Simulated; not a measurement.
The system is MnRu.

```
CELL_PARAMETERS angstrom
2.62522 0.00000 0.00000
-1.31261 2.27351 0.00000
0.00000 0.00000 4.06551
ATOMIC_POSITIONS crystal
Ru 0.33333 0.66667 0.00000
Mn 0.66667 0.33333 0.50000
```

The cell comes from a database or a generator and needn't be the stable form of this composition.

```yaml
Program: an electronic-structure code
Task: relaxation of cell and atoms
Functional: PBEsol0
Potentials_or_basis: built-in PAW
Cutoff: "420 eV (not typed: the program's choice for these potentials)"
k_mesh: 6 × 6 × 4
Occupations: fermi-dirac, width 0.05 eV
Spin: collinear spin, ferromagnetic start
Starting_moments: "[1.0, 4.0] μB"
```

At the start: volume 12.13 Å³/atom.

Task: Where does the relaxation end?

Result: It ends after 5 steps and the volume is 11.54 Å³/atom (-4.9 %); space group P-6m2 (No. 187, to 0.05 Å); moment 0.06 μB per cell.

The path:
```
step  energy change (eV)  largest force (eV/Å)  volume (Å³)
   1              0.0000                0.0000        24.26
   2             -0.0576                0.0000        22.69
   3             -0.0666                0.0000        23.11
   4             -0.0667                0.0000        23.07
   5             -0.0657                0.0000        23.07
```

Final structure:
```
Ru Mn
1.0
     2.57982    0.00000    0.00000
    -1.28991    2.23419    0.00000
     0.00000    0.00000    4.00258
Ru Mn
1 1
Direct
  0.33333 0.66667 0.00000
  0.66667 0.33333 0.50000
```

Caveat: the k mesh is coarse (spacing up to 0.46 Å⁻¹), so the values aren't converged, least of all with exact exchange; the magnetic or orbital state may not be the lowest; the plane-wave basis is chosen anew once the cell has moved, so the energies of steps on either side of that aren't comparable; the moment fell far below its start of 4 μB, so a state of higher moment may lie lower in energy; the PAW data sets come from PBE, with cores solved anew for the run's functional, which leaves a small shift of forces and pressure; the starting moments weren't kept.

Timing: the PBEsol0 cell relaxation behind this (2 atoms in its input) needed 2.8 min (wall time) on one NVIDIA H100 GPU, with 2 threads of AMD EPYC 7R13 (Zen 3). The host was shared, so the time is rough. The program was a development build.
